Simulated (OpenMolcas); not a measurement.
# Ru³⁺ among point charges: CASSCF and CASPT2 levels and susceptibility

How does a field of 6 point charges split the states of Ru³⁺, and what χT follows?

Method: state-averaged CASSCF and CASPT2, spin-orbit coupling by RASSI with atomic mean-field integrals. Code: OpenMolcas 26.06.

## 1. What is computed

| Item | Value |
| --- | --- |
| Species | Ru³⁺ (ruthenium, Z = 44, 41 electrons) |
| Basis | ANO-RCC-VTZP [7s6p4d2f1g], 68 functions |
| Scalar Hamiltonian | DKH2, point nucleus |
| Inactive shells | 1s 2s 2p 3s 3p 3d 4s 4p |
| Active space | 5 electrons in 5 orbitals (4d) |
| Some configurations of this space | 4d⁵ |
| Orbitals | optimised for each spin and parity, averaged over all roots |

The outer shells:

4d5
```
4d [↑ ][↑ ][↑ ][↑ ][↑ ]
```

The ion sits among 6 point charges of -0.85 e arranged as a trigonal prism (D3h), 2.03 Å from the ion, with a polar angle of 56.5° against the regular 49.1°.

The work runs as a chain of OpenMolcas steps in one folder; each step below is one input file. Labels, J, g values, rates, χT and fits are worked out afterwards by a script from the matrices that RASSI stores.

## 2. GATEWAY and SEWARD: basis and integrals

a.inp

```
&GATEWAY
Coord
1

Ru 0.0 0.0 0.0
Basis=ANO-RCC-VTZP
Group=NoSym
NoMove
AngMom=0.0 0.0 0.0
AMFI
XField
6 Angstrom 0
1.692103 0.000000 1.121466 -0.850000
-0.846052 1.465405 1.121466 -0.850000
-0.846052 -1.465405 1.121466 -0.850000
1.692103 0.000000 -1.121466 -0.850000
-0.846052 1.465405 -1.121466 -0.850000
-0.846052 -1.465405 -1.121466 -0.850000
&SEWARD
```

The log of the run:

```text
Basis set label: RU.ANO-RCC...7S6P4D2F1G.

      Electronic valence basis set:
      ------------------
      Associated Effective Charge  44.000000 au
      Associated Actual Charge     44.000000 au
      Nuclear Model: Point charge

      Shell  nPrim  nBasis  Cartesian Spherical Contaminant
         s      21       7        X
         p      18       6        X
         d      13       4                 X
         f       6       2                 X
         g       4       1                 X
                  Relativistic Douglas-Kroll-Hess integrals:
                    - DKH order of Hamiltonian: 2
                    - DKH order of Properties : 0
                  Atomic mean-field integrals
```

## 3. Reference wave functions, sextets, 1 root

a.inp

```
&RASSCF
FileOrb=start.orb
Symmetry=1
Spin=6
nActEl=5 0 0
Inactive=18
Ras2=5
CIRoot=1 1 1
SDav=1
CIMx=300
Iter=120 100
PrWF=0.3
OrbListing=Nothing
MaxOrb=0
>>> COPY $Project.JobIph JOB001
```

start.orb holds the contracted functions of the basis, ordered by shell, or the orbitals of the step before.

The log of the run:

```text
Wave function specifications:
      -----------------------------

      Number of closed shell electrons          36
      Number of electrons in active shells       5
      Max number of holes in RAS1 space          0
      Max nr of electrons in RAS3 space          0
      Number of inactive orbitals               18
      Number of active orbitals                  5
      Number of secondary orbitals              45
      Spin quantum number                      2.5
      State symmetry                             1
Orbital specifications:
      -----------------------

      Symmetry species                           1
                                                 a
      Frozen orbitals                            0
      Inactive orbitals                         18
      Active orbitals                            5
      RAS1 orbitals                              0
      RAS2 orbitals                              5
      RAS3 orbitals                              0
      Secondary orbitals                        45
      Deleted orbitals                           0
      Number of basis functions                 68
      Number of CSFs                             1
      Number of root(s) required                 1
      Iter CI   SX   CI       RASSCF       Energy    max ROT     max BLB   max BLB  Level Ln srch  Step   QN
          iter iter root      energy       change     param      element    value   shift minimum  type update
 Nr of preliminary CI iterations:   1
      Total energies have been shifted. Add                -4000.00 au
        1   1   11    1  -529.38070646    0.00E+00   1.75E-01*  22  39 1  2.51E-01*  0.00   0.00    SX    NO
        2   1   11    1  -529.57105320   -1.90E-01*  2.47E-02   18  32 1  1.36E-01*  0.14   0.00    SX    NO
        3   1   11    1  -529.58490866   -1.39E-02*  1.43E-02   16  30 1 -3.61E-02*  0.08   0.00    SX    NO
        4   1   11    1  -529.58673814   -1.83E-03*  5.89E-03   18  32 1  1.79E-02*  0.11   0.00    SX    NO
        5   1   10    1  -529.58705882   -3.21E-04*  1.74E-03   16  30 1 -6.96E-03*  0.10   0.71    QN   YES
        6   1    7    1  -529.58712435   -6.55E-05* -5.64E-05   17  36 1 -7.18E-05   0.10   1.01    QN   YES
        7   1    7    1  -529.58712437   -2.57E-08*  1.86E-05   16  40 1  1.98E-05   0.10   1.28    QN   YES
        8   1    4    1  -529.58712438   -1.65E-09  -8.67E-07   17  19 1  1.59E-06   0.10   1.02    QN   YES
      Convergence after  8 iterations
        9   1    4    1  -529.58712438    2.73E-12  -8.67E-07   16  23 1 -5.18E-07   0.10   1.02    QN   YES
      Natural orbitals and occupation numbers for root  1
      sym 1:   1.000000   1.000000   1.000000   1.000000   1.000000
::    RASSCF root number  1 Total energy:  -4529.58712438
```

## 4. Reference wave functions, quartets, 24 roots

a.inp

```
&RASSCF
FileOrb=start.orb
Symmetry=1
Spin=4
nActEl=5 0 0
Inactive=18
Ras2=5
CIRoot=24 24 1
SDav=24
CIMx=300
Iter=120 100
PrWF=0.3
OrbListing=Nothing
MaxOrb=0
>>> COPY $Project.JobIph JOB002
```

The log of the run, shortened:

```text
[...]
      Number of active orbitals                  5
[...]
      Spin quantum number                      1.5
[...]
      Active orbitals                            5
[...]
      Number of CSFs                            24
      Number of root(s) required                24
[...]
      Convergence after  7 iterations
[...]
      Natural orbitals and occupation numbers for root  1
      sym 1:   1.052624   0.947376   1.611625   0.390127   0.998249
      Natural orbitals and occupation numbers for root  2
      sym 1:   1.052624   0.390127   1.611624   0.947376   0.998249
      Natural orbitals and occupation numbers for root  3
      sym 1:   0.999998   1.000000   1.068658   1.000000   0.931344
::    RASSCF root number  1 Total energy:  -4529.46522576
::    RASSCF root number  2 Total energy:  -4529.46522575
::    RASSCF root number  3 Total energy:  -4529.46153015
[...]
::    RASSCF root number 21 Total energy:  -4529.37715247
::    RASSCF root number 22 Total energy:  -4529.37715246
::    RASSCF root number 23 Total energy:  -4529.37689338
::    RASSCF root number 24 Total energy:  -4529.37689338
```

## 5. Reference wave functions, doublets, 75 roots

a.inp

```
&RASSCF
FileOrb=start.orb
Symmetry=1
Spin=2
nActEl=5 0 0
Inactive=18
Ras2=5
CIRoot=75 75 1
SDav=75
CIMx=300
Iter=120 100
PrWF=0.3
OrbListing=Nothing
MaxOrb=0
>>> COPY $Project.JobIph JOB003
```

The log of the run, shortened:

```text
[...]
      Number of active orbitals                  5
[...]
      Spin quantum number                      0.5
[...]
      Active orbitals                            5
[...]
      Number of CSFs                            75
      Number of root(s) required                75
[...]
      Convergence after  7 iterations
[...]
      Natural orbitals and occupation numbers for root  1
      sym 1:   0.998191   0.747818   1.504440   0.747722   1.001830
      Natural orbitals and occupation numbers for root  2
      sym 1:   1.001830   0.747725   1.504440   0.747815   0.998191
      Natural orbitals and occupation numbers for root  3
      sym 1:   1.234240   0.676387   1.435986   0.677274   0.976113
::    RASSCF root number  1 Total energy:  -4529.41011032
::    RASSCF root number  2 Total energy:  -4529.41011032
::    RASSCF root number  3 Total energy:  -4529.40953972
[...]
::    RASSCF root number 27 Total energy:  -4529.36882369
::    RASSCF root number 28 Total energy:  -4529.36661614
::    RASSCF root number 29 Total energy:  -4529.36536090
::    RASSCF root number 30 Total energy:  -4529.36533385
```

## 6. State interaction with spin-orbit coupling

a.inp

```
&RASSI
NrOfJobIphs=3 1 24 75
1
1 2 3 4 5 6 7 8 9 10 11 12 13 14 15 16 17 18 19 20 21 22 23 24
1 2 3 4 5 6 7 8 9 10 11 12 13 14 15 16 17 18 19 20 21 22 23 24 25 26 27
28 29 30 31 32 33 34 35 36 37 38 39 40 41 42 43 44 45 46 47 48 49 50 51
52 53 54 55 56 57 58 59 60 61 62 63 64 65 66 67 68 69 70 71 72 73 74 75
IphNames
JOB001
JOB002
JOB003
EJob
SpinOrbit
DIPRint=1.0
SOCoupling=1000.0
Subsets=2
Property=9
'ANGMOM' 1 'ANGMOM' 2 'ANGMOM' 3 'MLTPL  1' 1 'MLTPL  1' 2 'MLTPL  1' 3
'AMFI' 1 'AMFI' 2 'AMFI' 3
SOProperty=3
'ANGMOM' 1 'ANGMOM' 2 'ANGMOM' 3
```

The log of the run, shortened:

```text
SPIN-FREE ENERGIES:
  (Shifted by EMIN (a.u.) =      -4529.5871243758)
 SF State       Relative EMIN(au)   Rel lowest level(eV)    D:o, cm**(-1)      L_eff
     1             0.0000000000        0.0000000000              0.0000         0.0
     2             0.1218986138        3.3170302636          26753.6533         3.7
     3             0.1218986258        3.3170305903          26753.6560         3.7
     4             0.1255942260        3.4175929932          27564.7464         4.0
     5             0.1255942260        3.4175929932          27564.7464         4.0
     6             0.1256510913        3.4191403766          27577.2269         4.0
     7             0.1256510913        3.4191403766          27577.2269         4.0
     8             0.1257909741        3.4229467822          27607.9277         4.0
     9             0.1261177358        3.4318384201          27679.6436         4.0
    10             0.1262978503        3.4367395875          27719.1741         4.0
[...]
Eigenvalues of complex Hamiltonian:
   -----------------------------------
  (Shifted by EMIN (a.u.) =      -4529.5871243758)
 SO State       Relative EMIN(au)   Rel lowest level(eV)    D:o, cm**(-1)     J-value
     1            -0.0009680424        0.0000000000              0.0000         1.2
     2            -0.0009680424        0.0000000000              0.0000         1.2
     3            -0.0009672453        0.0000216906              0.1749         2.1
     4            -0.0009672453        0.0000216906              0.1749         2.1
     5            -0.0009669519        0.0000296726              0.2393         2.5
     6            -0.0009669519        0.0000296726              0.2393         2.5
     7             0.1197637497        3.2852794266          26497.5656         3.4
     8             0.1197637497        3.2852794266          26497.5656         3.4
     9             0.1204478246        3.3038940531          26647.7026         3.8
    10             0.1204478246        3.3038940531          26647.7026         3.8
    11             0.1207509408        3.3121422650          26714.2290         3.8
[...]
```

Time for these steps: 22 s (1 thread, shared host).

States without spin-orbit coupling:

```
state  degeneracy  E (cm-1)  free-ion L (%)
  6A1           1         0         S (100)
   4E           2     26754          G (87)
   4E           2     27565         G (100)
   4E           2     27577         G (100)
  4A1           1     27608         G (100)
  4A2           1     27680         G (100)
  4A1           1     27719         G (100)
  4A2           1     32250         P (100)
   4E           2     32901          P (77)
  4A1           1     33834         D (100)
   4E           2     33870          D (98)
   4E           2     34104          D (88)
   2E           2     38850          I (93)
   2E           2     38975          I (92)
  2A1           1     39146          I (94)
  2A2           1     39157          I (94)
   2E           2     39329          I (96)
   2E           2     39511         I (100)
  2A1           1     39597         I (100)
  2A2           1     39639         I (100)
  2A1           1     39645         I (100)
   2E           2     43450          D (62)
   2E           2     44225          D (80)
  2A1           1     45085         D (100)
```

With spin-orbit coupling:

| E (cm-1) | Degeneracy | Label | 2S+1 | g |
| --- | --- | --- | --- | --- |
| 0.0 | 2 | E1/2 | 6 | 0.00 0.00 10.00 |
| 0.2 | 2 | E3/2 | 6 | 0.00 0.00 6.00 |
| 0.2 | 2 | E1/2 | 6 | 2.00 6.00 6.00 |
| 26498 | 2 | E1/2 | 4 | 1.11 1.58 1.58 |
| 26648 | 2 | E1/2 | 4 | 2.45 2.45 2.85 |
| 26714 | 2 | E3/2 | 4 | 0.00 0.00 3.99 |
| 26847 | 2 | E1/2 | 4 | 0.00 0.00 7.88 |
| 27363 | 2 | E1/2 | 4 | 0.14 0.14 2.39 |
| 27394 | 2 | E1/2 | 4 | 0.68 0.68 1.69 |
| 27462 | 2 | E3/2 | 4 | 0.00 0.00 2.34 |
| 27542 | 2 | E1/2 | 4 | 0.44 0.44 6.25 |
| 27586 | 2 | E1/2 | 4 | 2.65 3.01 3.01 |
| 27590 | 2 | E1/2 | 4 | 1.11 1.11 9.58 |
| 27592 | 2 | E1/2 | 4 | 1.22 1.22 5.65 |
| 27627 | 2 | E3/2 | 4 | 0.00 0.00 0.27 |
| 27631 | 2 | E3/2 | 4 | 0.00 0.00 8.90 |
| 27643 | 2 | E1/2 | 4 | 0.56 0.56 8.54 |
| 27659 | 2 | E3/2 | 4 | 0.00 0.00 3.91 |
| 27709 | 2 | E3/2 | 4 | 0.00 0.00 11.03 |
| 27744 | 2 | E1/2 | 4 | 0.56 0.56 3.44 |
| 27826 | 2 | E1/2 | 4 | 0.92 0.92 8.56 |
| 31039 | 2 | E1/2 | 4 | 1.91 4.41 4.41 |
| 31059 | 2 | E3/2 | 4 | 0.00 0.00 5.47 |
| 31800 | 2 | E1/2 | 4 | 1.54 3.18 3.18 |

The table of states holds 24 of 66 computed; the rest, higher up, is left out. Labels of spin-orbit levels are those of the rotation subgroup (D3 for D3h). Principal g values are given for doublets only; a zero marks a field direction without first-order Zeeman splitting.

Powder χT (cm³ K/mol): 4.37 at 2 K, 4.37 at 5 K, 4.38 at 10 K, 4.38 at 20 K, 4.38 at 50 K, 4.38 at 100 K, 4.38 at 150 K, 4.38 at 200 K, 4.38 at 250 K, 4.38 at 300 K.

Orbitals of the lowest block (energies include the constant potential of the surroundings):

```
shell     space  energy (hartree)  mean occupation  ⟨r²⟩ (bohr²)
   1s  inactive         -816.7767            2.000       0.00147
   2s  inactive         -120.3718            2.000        0.0249
   2p  inactive         -107.6243            6.000        0.0197
   3s  inactive          -22.4452            2.000         0.183
   3p  inactive          -18.1326            6.000         0.187
   3d  inactive          -11.1752           10.000         0.175
   4s  inactive           -3.3917            2.000          1.17
   4p  inactive           -2.0720            6.000          1.42
   4d      RAS2                              5.000          2.39
```

(Continued in part 2 of 2.)

Cost: of two timed runs behind this, the shorter took 21 s of wall time and the longer 22 s, on one thread (processor not recorded).
